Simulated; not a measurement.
# SiGe: an energy map of one atom, part 2 of 2

This session takes SiGe and sets out to map the energy of atom 1 (Si) over a plane.

DFT r2SCAN, scalar-relativistic, plane waves, PAW. Earlier steps stand in the parts before.

### Step 13. At p = -0.300, q = 0.600

The input, input.yaml:

```yaml
crystal:
  lattice:
    - [3.9043776423, 0.0, 0.0]
    - [-1.9521888212, 3.3812902242, 0.0]
    - [0.0, 0.0, 6.4536796691]
  atoms:
    - { symbol: Si, position: [0.6785533656, 0.5107803906, 0.8744661518] }
    - { symbol: Si, position: [0.3333333333, 0.6666666667, 0.3744661518] }
    - { symbol: Ge, position: [0.6666666667, 0.3333333333, 0.5005328482] }
    - { symbol: Ge, position: [0.3333333333, 0.6666666667, 0.0005328482] }
basis:
  ecutwfc: 500
kpoints:
  mp_grid: { grid: [12, 12, 4] }
hamiltonian:
  xc: r2scan
scf:
  occupations: { method: gaussian, width: 0.05 }
output:
  forces: true
  stress: true
  eigenvalues: true
  write_density: true
  write_potential: true
  elf: true
  volumetric_format: npy
```

Launch:

```
$ dft run input.yaml --threads 2 --pin off --max-ram 5120MiB --backend cpu --events-out ev --progress --plain --runs-dir out
```

Log:

```text
Warning: RAYON_NUM_THREADS=2 ignored (pool sized by the plan → 2); use --threads N
Engine: dft, aarch64-unknown-linux-gnu
Pseudopotentials: kind: paw
Pseudopotential: Si, paw, valence charge 4, recommended cutoff 500 eV (meta_gga), Si.paw
Pseudopotential: Ge, paw, valence charge 14, recommended cutoff 500 eV (meta_gga), Ge.paw
Functional definition: r2SCAN
  parameter k0 = 0.174
  parameter k1 = 0.065
  parameter a1 = 4.9479
  exchange = r2scan_x(k0 = k0, k1 = k1, a1 = a1)
  correlation = r2scan_c
Crystal: 4 atoms, lattice volume = 85.200 Å³
Basis set: ecut = 500 eV, 2153 PW (Γ), exchange–correlation on 120×120×192 points (64 copies of the dense FFT grid, shifted against one another)
Bands: 22, of which v1, the nominal top of the filled ones, is band 18 counted from 1 (17 counted from 0)
Symmetry: 1 space group operations
Space group: P1 (ITA 1), of the structure as read, at distance tolerance 4.4e-5 Å
k-points: 292 of 576 (time reversal used)
Non-local potential: Si, projectors of the file, l = 0: 2, l = 1: 2, l = 2: 2
Non-local potential: Ge, projectors of the file, l = 0: 2, l = 1: 2, l = 2: 3, l = 3: 1
PAW form: soft (Blöchl's): semilocal exchange-correlation on the pseudo side does not see the compensation charge
PAW frozen core: Si, regenerated for the run's functional (the file was generated under x = pbe(κ = 0.804, μ = 0.2195149727645171), c = pbe(β = 0.06672455060314922))
PAW frozen core: Ge, regenerated for the run's functional (the file was generated under x = pbe(κ = 0.804, μ = 0.2195149727645171), c = pbe(β = 0.06672455060314922))
PAW one-centre angular grid: Si, 302 points (default); XC on 160 Gauss nodes
PAW one-centre angular grid: Ge, 590 points (default); XC on 160 Gauss nodes
Initial density: superposition of atomic densities (neutral atoms: chi_scale 0, normalization atom), corrected by the library's trained network
Initial wavefunctions: pseudopotential atomic-orbital guess
Functional: x = r2scan, c = r2scan; τ floored in thin density (d = 2e-4 eV/Å³)
SCF iter   1: F=—  HF=-9881.227772 eV  |F-HF|=—  |Δ(HF+E_count)|=         —  Δρ=6.05e-3  dr2=3.44e-2  dr2_τ=2.22e-2  ethr=1.77e-3  ⟨swp⟩=6.2  Hψ=32154  notcnv=0
preconditioner: auto → Kerker (q_TF=auto, 2.363 Å⁻¹)  [metal: Δε(μ)=0.006 eV  Ē_g=8.399 eV  σ=0.050 eV  W_gap=0.06  n_scr=22 (ndim 8)  ℏωp=16.1 eV  f_vac=0.003  D(μ)=0.77/eV (n_scr^D=2)]
SCF iter   2: F=—  HF=-9881.243577 eV  |F-HF|=—  |Δ(HF+E_count)|=   1.58e-2  Δρ=3.04e-3  dr2=9.03e-3  dr2_τ=5.05e-5  ethr=9.55e-5  ⟨swp⟩=2.0  Hψ=15175  notcnv=0  defer=9
SCF iter   3: F=—  HF=-9881.242368 eV  |F-HF|=—  |Δ(HF+E_count)|=   1.21e-3  Δρ=1.61e-3  dr2=2.44e-3  dr2_τ=1.65e-5  ethr=2.51e-5  ⟨swp⟩=2.0  Hψ=8685  notcnv=0  defer=9
SCF iter   4: F=—  HF=-9881.241948 eV  |F-HF|=—  |Δ(HF+E_count)|=   4.20e-4  Δρ=2.82e-4  dr2=1.49e-4  dr2_τ=4.26e-7  ethr=6.77e-6  ⟨swp⟩=2.0  Hψ=8485  notcnv=0  defer=9
SCF iter   5: F=—  HF=-9881.241956 eV  |F-HF|=—  |Δ(HF+E_count)|=   8.36e-6  Δρ=1.10e-4  dr2=3.26e-5  dr2_τ=1.40e-7  ethr=4.13e-7  ⟨swp⟩=2.1  Hψ=11487  notcnv=0  defer=9
SCF iter   6: F=—  HF=-9881.241953 eV  |F-HF|=—  |Δ(HF+E_count)|=   3.34e-6  Δρ=5.69e-5  dr2=8.02e-6  dr2_τ=2.92e-8  ethr=9.05e-8  ⟨swp⟩=2.0  Hψ=11674  notcnv=0  defer=9
SCF iter   7: F=—  HF=-9881.241952 eV  |F-HF|=—  |Δ(HF+E_count)|=   1.41e-6  Δρ=2.38e-5  dr2=1.30e-6  dr2_τ=9.53e-9  ethr=2.23e-8  ⟨swp⟩=2.0  Hψ=11677  notcnv=0  defer=9
SCF iter   8: F=—  HF=-9881.241952 eV  |F-HF|=—  |Δ(HF+E_count)|=   2.25e-8  Δρ=8.73e-6  dr2=1.62e-7  dr2_τ=6.82e-10  ethr=3.60e-9  ⟨swp⟩=2.0  Hψ=10045  notcnv=0  defer=9
SCF iter   9: F=-9881.241952 eV  HF=-9881.241952 eV  |F-HF|=1.09e-10  |Δ(HF+E_count)|=   2.38e-8  Δρ=2.55e-6  dr2=1.21e-8  dr2_τ=6.23e-11  ethr=2.78e-10  ⟨swp⟩=8.9  Hψ=40045  notcnv=0
SCF 1 converged in 9 iterations: F = -9881.241952 eV  dr2 = 1.21e-8
SCF converged after 9 iterations
Free energy (F): -9881.241952 eV
Harris-Foulkes:  -9881.241952 eV  (|F-HF|=1.09e-10)
Internal energy: -9881.241047 eV  (E = F + TS)
E sigma→0 (E₀):  -9881.241499 eV
Entropy (-TS):   -0.000905 eV (-0.226 meV/atom)
Fermi energy:    7.673517 eV
--- Per-component energies (eV) ---
  E_band       = -329.431036
  E_kinetic    = 305.059963
  E_local      = -5329.383500  (includes V_loc(G=0)·N_el)
  E_nonlocal   = 891.698121
  E_hartree    = 2342.053674
  E_xc         = -242.126194
  E_vxc        = -236.656306  (∫ρ·V_xc dr)
  E_paw        = -5106.959132  (= ΣΔE_a)
  E_vpaw       = -655.952267  (= ΣTr[D̂ρ^β])
  E_aug_tail   = 0.000041  (compensation charges beyond the density's cutoff)
  E_vtau       = 11.692714  (kinetic-family band-sum trace: ∫τ·v_τ [+ j·A + Jᵃ·Aᵃ] dr)
  E_ewald      = -2739.259622
  E_core_change = -2.324397  (= ΣΔE_core)
  E_smearing   = -0.000905  (= −TS)
  E_closure    = 0.000000  (closes the sum)
  Σ components = -9881.241952   (vs F -9881.241952, Δ=0.00e0)
--- Forces (eV/Å), atoms counted from 1 ---
  atom   1  Si     8.83877722    -3.99571151    -4.29944528
  atom   2  Si     0.05276346    -0.01343042    -0.06787325
  atom   3  Ge    -0.32260701     0.50840132     0.42981359
  atom   4  Ge    -8.56892578     3.50074236     3.93750203
  max |Σ_I F_I| component: 7.89e-6 eV/Å
--- Stress (GPa, compression-positive) ---
       20.487129      -7.332461     -10.776521
       -7.332461       0.122132       2.916242
      -10.776521       2.916242       2.796891
  P = ⅓ Tr σ = 7.8021 GPa (78.021 kbar)
--- Band table (eV; the first three rows and the last of 292) ---
  k-point 0: bands = ["-18.1109", "-17.9719", "-17.9608", "-17.8781", "-17.8687", "-17.6884", "-17.6860", "-17.6784", "-17.6580", "-17.6532", "-5.8418", "-3.6980", "-0.1500", "4.7601", "6.3536", "6.6548", "7.5593", "7.8911", "8.3222", "9.1802", "9.8215", "10.0978"]
  k-point 1: bands = ["-18.1110", "-17.9719", "-17.9608", "-17.8781", "-17.8687", "-17.6884", "-17.6860", "-17.6784", "-17.6580", "-17.6532", "-5.6519", "-4.2104", "0.7630", "4.6179", "5.5086", "6.4457", "6.7443", "8.0334", "8.4496", "9.4593", "9.6611", "10.6100"]
  k-point 2: bands = ["-18.1110", "-17.9719", "-17.9608", "-17.8781", "-17.8687", "-17.6884", "-17.6860", "-17.6784", "-17.6580", "-17.6532", "-5.2467", "-4.8629", "2.5862", "2.8596", "5.1686", "6.4819", "6.4948", "8.2123", "8.7129", "9.0988", "9.1863", "10.8357"]
  k-point 291: bands = ["-18.1079", "-17.9664", "-17.9552", "-17.8792", "-17.8691", "-17.6905", "-17.6811", "-17.6748", "-17.6569", "-17.6504", "-3.3153", "-2.3752", "-1.5574", "-0.1967", "4.6741", "4.7097", "5.1236", "5.8151", "7.6285", "8.6522", "9.3570", "10.0187"]
```

It took 66 s on 2 threads of Arm Neoverse V2, shared host; peak memory 0.88 GiB.

Density in a lattice plane of the grid's cell (edges 3.90 and 6.45 Å, at 0.667 of the third edge), which holds Si and Ge.

Values in e/Å³, 12 rows by 8 columns:
```
 0.43  0.54  2.00  3.27  1.00  0.69  0.33  0.40
 0.29  0.23  0.26  0.34  0.44  0.43  0.28  0.33
 0.15  0.08  0.07  0.09  0.15  0.24  0.30  0.25
 0.10  0.06  0.04  0.05  0.07  0.13  0.18  0.17
 0.15  0.12  0.11  0.12  0.13  0.15  0.18  0.18
 0.26  0.30  0.31  0.30  0.32  0.28  0.24  0.25
 0.30  0.43  0.22  0.15  0.43  0.35  0.23  0.22
 0.19  0.33  0.20  0.15  0.35  0.25  0.13  0.12
 0.10  0.25  0.45  0.48  0.32  0.14  0.06  0.05
 0.08  0.23  0.49  0.54  0.31  0.12  0.05  0.04
 0.17  0.43  2.09  3.38  0.66  0.25  0.12  0.11
 0.37  0.85 16.73 36.59  1.73  0.57  0.33  0.29
```
Columns run along the first of these edges and rows up along the second, over one cell in 8 and 12 even steps from the bottom left corner. Atoms in the plane (fractional): Si at (0.33, 0.37), Ge at (0.33, 0.00).

ELF in the same plane.

Values, 12 rows by 8 columns:
```
0.89 0.57 0.24 0.22 0.63 0.82 0.42 0.71
0.76 0.60 0.40 0.49 0.76 0.68 0.37 0.59
0.47 0.19 0.12 0.21 0.41 0.58 0.71 0.70
0.28 0.08 0.04 0.04 0.11 0.38 0.62 0.57
0.37 0.35 0.30 0.28 0.30 0.34 0.38 0.37
0.63 0.74 0.55 0.47 0.72 0.66 0.42 0.39
0.76 0.81 0.31 0.29 0.72 0.82 0.56 0.49
0.61 0.62 0.24 0.28 0.52 0.69 0.45 0.36
0.27 0.63 0.84 0.86 0.72 0.40 0.12 0.08
0.19 0.60 0.74 0.73 0.64 0.29 0.06 0.04
0.45 0.42 0.25 0.20 0.37 0.45 0.29 0.28
0.79 0.41 0.01 0.07 0.33 0.73 0.59 0.68
```
Columns run along the first of these edges and rows up along the second, over one cell in 8 and 12 even steps from the bottom left corner. Atoms in the plane (fractional): Si at (0.33, 0.37), Ge at (0.33, 0.00).

Both are smooth fields of the valence electrons: close to the nuclei they are not physical.

Outside the cores ELF peaks at 0.93 on the Si–Ge line, 1.0 Å from Si; 0.87 beside Si, off the lines to its neighbours, 0.9 Å from Si.

### Step 14. The scan collected

Energy above the undisturbed cell in eV/cell; points alike by symmetry are filled in, and a dash was not computed:

| p \ q | -0.600 | -0.300 | 0.000 | 0.300 | 0.600 |
| --- | --- | --- | --- | --- | --- |
| -0.600 | 2.685 | 1.554 | 2.266 | 4.374 | 7.064 |
| -0.300 | 3.106 | – | 0.566 | – | 2.594 |
| 0.000 | 3.334 | – | 0.000 | – | 1.327 |
| 0.300 | 3.106 | – | 0.566 | – | 2.594 |
| 0.600 | 2.685 | 1.554 | 2.266 | 4.374 | 7.064 |

Pressure in GPa:

```
 p \ q  -0.600  -0.300  0.000  0.300  0.600
-0.600     7.5     3.8    6.8   14.1   22.9
-0.300     9.7       –    1.6      –    7.8
 0.000    10.7       –    0.0      –    3.2
 0.300     9.7       –    1.6      –    7.8
 0.600     7.5     3.8    6.8   14.1   22.9
```

Gap on the mesh in eV:

```
 p \ q  -0.600  -0.300  0.000  0.300  0.600
-0.600    0.00    0.00   0.00   0.00   0.00
-0.300    0.00       –   0.00      –   0.00
 0.000    0.00       –   0.66      –   0.00
 0.300    0.00       –   0.00      –   0.00
 0.600    0.00    0.00   0.00   0.00   0.00
```

Where the gap reads zero, the mesh chosen for the insulator is on the coarse side.

### Step 15. Results

The summary covers parts 1 to 2.

```
                         quantity                                      value
                    highest point  7.064 eV/cell at (p, q) = (-0.600, 0.600)
lowest point away from the origin           0.566 eV/cell at (-0.300, 0.000)
```

What this shows: No computed point lies below the origin. The gap on the mesh runs from 0.00 to 0.66 eV over the map. Where forces pass 15 eV/Å atoms stand far too close, the PAW spheres overlap strongly and those numbers are rough.
